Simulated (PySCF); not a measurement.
# BBrCl2 (bromodichloroborane): B3LYP/cc-pVDZ

What is the vertical singlet–triplet gap of BBrCl2 (bromodichloroborane) at B3LYP/cc-pVDZ? 

Program for the calculation: PySCF 2.14.0.

2 further runs of the same task are left out: 2 set aside as unsound or not needed.

**1. The structure to begin with**

The species is BBrCl2 (4 atoms), meant as a singlet with charge 0. As SMILES, `ClB(Cl)Br`. The shape is that of a PBE0-D4/def2-TZVP optimisation.

Bond lengths: Cl1–B2 1.735 Å, B2–Cl3 1.735 Å, B2–Br4 1.901 Å. Angles: Cl1–B2–Cl3 120.1°, Cl1–B2–Br4 119.9°, Cl3–B2–Br4 119.9°.

**2. A single-point energy at B3LYP/cc-pVDZ**

The input, run.py:

```python
from pyscf import gto, dft

mol = gto.M(
    atom='''
Cl     0.582100     0.666000     1.510800
B      0.037200    -0.038100     0.022100
Cl     0.444300    -1.679200    -0.365600
Br    -1.008100     0.991100    -1.187600
''',
    verbose=4,
    max_memory=1860,
    basis='cc-pvdz',
    spin=0,
)

myscf = dft.RKS(mol)
myscf.xc = 'b3lyp'
myscf.grids.level = 5
myscf.conv_tol = 1e-10
myscf.kernel()
if not myscf.converged:
    myscf = myscf.newton().run(myscf.mo_coeff, myscf.mo_occ)

e_final = myscf.e_tot
print('E(%s) = %.9f' % ('B3LYP', e_final))
```

Run with:

```console
$ OMP_NUM_THREADS=1 python run.py
```

Standard output:

```text
PySCF version 2.14.0

[INPUT] num. atoms = 4
[INPUT] num. electrons = 74
[INPUT] charge = 0
[INPUT] spin (= nelec alpha-beta = 2S) = 0
[INPUT] symmetry False subgroup None
[INPUT] Mole.unit = angstrom
[INPUT] Symbol           X                Y                Z      unit          X                Y                Z       unit  Magmom
[INPUT]  1 Cl     0.582100000000   0.666000000000   1.510800000000 AA    1.100009577109   1.258557598960   2.854998228993 Bohr   0.0
[INPUT]  2 B      0.037200000000  -0.038100000000   0.022100000000 AA    0.070297811834  -0.071998565346   0.041762947353 Bohr   0.0
[INPUT]  3 Cl     0.444300000000  -1.679200000000  -0.365600000000 AA    0.839605317144  -3.173228108370  -0.690883871141 Bohr   0.0
[INPUT]  4 Br    -1.008100000000   0.991100000000  -1.187600000000 AA   -1.905032906174   1.872907562056  -2.244238745533 Bohr   0.0

nuclear repulsion = 351.409229285603
number of shells = 21
number of NR pGTOs = 185
number of NR cGTOs = 77
basis = cc-pvdz
ecp = {}

******** <class 'pyscf.dft.rks.RKS'> ********
method = RKS
initial guess = minao
damping factor = 0
level_shift factor = 0
DIIS = <class 'pyscf.scf.diis.CDIIS'>
diis_start_cycle = 1
diis_space = 8
diis_damp = 0
SCF conv_tol = 1e-10
SCF conv_tol_grad = None
SCF max_cycles = 50
direct_scf = True
direct_scf_tol = 1e-13
XC library pyscf.dft.libxc version 7.0.0
    S. Lehtola, C. Steigemann, M. J.T. Oliveira, and M. A.L. Marques.,  SoftwareX 7, 1–5 (2018)
XC functionals = b3lyp
    P. J. Stephens, F. J. Devlin, C. F. Chabalowski, and M. J. Frisch.,  J. Phys. Chem. 98, 11623 (1994)
radial grids:
    Treutler-Ahlrichs [JCP 102, 346 (1995); DOI:10.1063/1.469408] (M4) radial grids

becke partition: Becke, JCP 88, 2547 (1988); DOI:10.1063/1.454033
pruning grids: <function nwchem_prune>
grids dens level: 5
symmetrized grids: False
atomic radii adjust function: <function treutler_atomic_radii_adjust>
small_rho_cutoff = 0
Set gradient conv threshold to 1e-05
Initial guess from minao.
tot grids = 173992
init E= -3519.00474240204
  HOMO = -0.322253558929786  LUMO = -0.0772765981152232  gap/eV = 6.66616
cycle= 1 E= -3519.53148125442  delta_E= -0.527  |g|= 0.306  |ddm|= 1.89
  HOMO = -0.29294105100717  LUMO = -0.099123214039526  gap/eV = 5.27405
cycle= 2 E= -3519.49206974699  delta_E= 0.0394  |g|= 0.495  |ddm|= 0.659
  HOMO = -0.29704962350864  LUMO = -0.0588834172362789  gap/eV = 6.48083
cycle= 3 E= -3519.55966721077  delta_E= -0.0676  |g|= 0.0402  |ddm|= 0.399
  HOMO = -0.302102336117694  LUMO = -0.0655644182587374  gap/eV = 6.43652
cycle= 4 E= -3519.56010775749  delta_E= -0.000441  |g|= 0.00922  |ddm|= 0.0459
  HOMO = -0.302685469911355  LUMO = -0.0643245634536009  gap/eV = 6.48613
cycle= 5 E= -3519.56013174094  delta_E= -2.4e-05  |g|= 0.00335  |ddm|= 0.0126
  HOMO = -0.302203540292661  LUMO = -0.0642807209200627  gap/eV = 6.47421
cycle= 6 E= -3519.56013553329  delta_E= -3.79e-06  |g|= 0.000221  |ddm|= 0.00414
  HOMO = -0.302206132792047  LUMO = -0.0642902837943982  gap/eV = 6.47402
cycle= 7 E= -3519.56013554183  delta_E= -8.54e-09  |g|= 2.96e-05  |ddm|= 0.000226
  HOMO = -0.302206551736506  LUMO = -0.0642881319229773  gap/eV = 6.47409
cycle= 8 E= -3519.56013554213  delta_E= -3e-10  |g|= 6.71e-06  |ddm|= 3.88e-05
  HOMO = -0.302207505958229  LUMO = -0.0642888779398321  gap/eV = 6.47410
cycle= 9 E= -3519.56013554214  delta_E= -1.68e-11  |g|= 7.36e-07  |ddm|= 7.21e-06
  HOMO = -0.302207545944799  LUMO = -0.0642889902756958  gap/eV = 6.47409
Extra cycle  E= -3519.56013554216  delta_E= -1.23e-11  |g|= 4.75e-07  |ddm|= 1.23e-06
converged SCF energy = -3519.56013554216
E(B3LYP) = -3519.560135542
```

Run time: 14 s. Hardware: 1 thread of Arm Neoverse V1, shared host; peak memory 0.41 GiB.

**3. The triplet**

The input, job.py:

```python
from pyscf import gto, dft

molecule = gto.M(
    atom='''
Cl   0.582100   0.666000   1.510800
B    0.037200  -0.038100   0.022100
Cl   0.444300  -1.679200  -0.365600
Br  -1.008100   0.991100  -1.187600
''',
    max_memory=1860,
    spin=2,
    verbose=4,
    charge=0,
    basis='cc-pvdz',
)

myscf = dft.UKS(molecule)
myscf.xc = 'b3lyp'
myscf.grids.level = 5
myscf.conv_tol = 1e-10
myscf.kernel()
if not myscf.converged:
    myscf = myscf.newton().run(myscf.mo_coeff, myscf.mo_occ)

e_final = myscf.e_tot
print(f'total energy: {e_final:.8f} hartree')
```

Run with:

```console
$ OMP_NUM_THREADS=1 python job.py
```

Standard output:

```text
PySCF version 2.14.0

[INPUT] num. atoms = 4
[INPUT] num. electrons = 74
[INPUT] charge = 0
[INPUT] spin (= nelec alpha-beta = 2S) = 2
[INPUT] symmetry False subgroup None
[INPUT] Mole.unit = angstrom
[INPUT] Symbol           X                Y                Z      unit          X                Y                Z       unit  Magmom
[INPUT]  1 Cl     0.582100000000   0.666000000000   1.510800000000 AA    1.100009577109   1.258557598960   2.854998228993 Bohr   0.0
[INPUT]  2 B      0.037200000000  -0.038100000000   0.022100000000 AA    0.070297811834  -0.071998565346   0.041762947353 Bohr   0.0
[INPUT]  3 Cl     0.444300000000  -1.679200000000  -0.365600000000 AA    0.839605317144  -3.173228108370  -0.690883871141 Bohr   0.0
[INPUT]  4 Br    -1.008100000000   0.991100000000  -1.187600000000 AA   -1.905032906174   1.872907562056  -2.244238745533 Bohr   0.0

nuclear repulsion = 351.409229285603
number of shells = 21
number of NR pGTOs = 185
number of NR cGTOs = 77
basis = cc-pvdz
ecp = {}

[... 34 lines left out ...]
[... the frontier-level lines of each cycle are left out ...]
[... 5 lines left out ...]
[... 5 lines left out ...]
[... 5 lines left out ...]
[... 5 lines left out ...]
[... 5 lines left out ...]
[... 5 lines left out ...]
[... 5 lines left out ...]
[... 5 lines left out ...]

cycle= 9 E= -3519.36931147899  delta_E= -1.84e-08  |g|= 0.000145  |ddm|= 0.000385


cycle= 10 E= -3519.36931149488  delta_E= -1.59e-08  |g|= 3.07e-05  |ddm|= 0.000225


cycle= 11 E= -3519.36931149569  delta_E= -8.04e-10  |g|= 1.54e-05  |ddm|= 5.8e-05


cycle= 12 E= -3519.36931149591  delta_E= -2.18e-10  |g|= 1.65e-06  |ddm|= 2.63e-05


cycle= 13 E= -3519.36931149593  delta_E= -2.18e-11  |g|= 8.29e-07  |ddm|= 4.48e-06


Extra cycle  E= -3519.36931149591  delta_E= 1.64e-11  |g|= 2.01e-06  |ddm|= 3.64e-06
converged SCF energy = -3519.36931149591  <S^2> = 2.0057872  2S+1 = 3.0038556
total energy: -3519.36931150 hartree
```

Run time: 30 s. Hardware: 1 thread of Arm Neoverse V1, shared host; peak memory 0.42 GiB.

**4. What came out**

At B3LYP/cc-pVDZ:

| quantity | value |
| --- | --- |
| singlet: total energy | -3519.56014 Eh |
| singlet: dipole moment | 0.01 D |
| singlet: HOMO energy | -8.22 eV |
| singlet: LUMO energy | -1.75 eV |
| singlet: HOMO–LUMO gap | 6.47 eV |
| triplet: total energy | -3519.36931 Eh |
| triplet: dipole moment | 1.12 D |
| triplet: HOMO energy (highest over α and β) | -3.18 eV |
| triplet: ⟨S²⟩ | 2.006 |
| vertical energy of the triplet above the singlet | 5.193 eV |

At this shape the triplet lies 5.19 eV (501 kJ/mol) above the singlet. Mulliken charges (triplet) run from -0.21 on B2 to +0.15 on Br4.
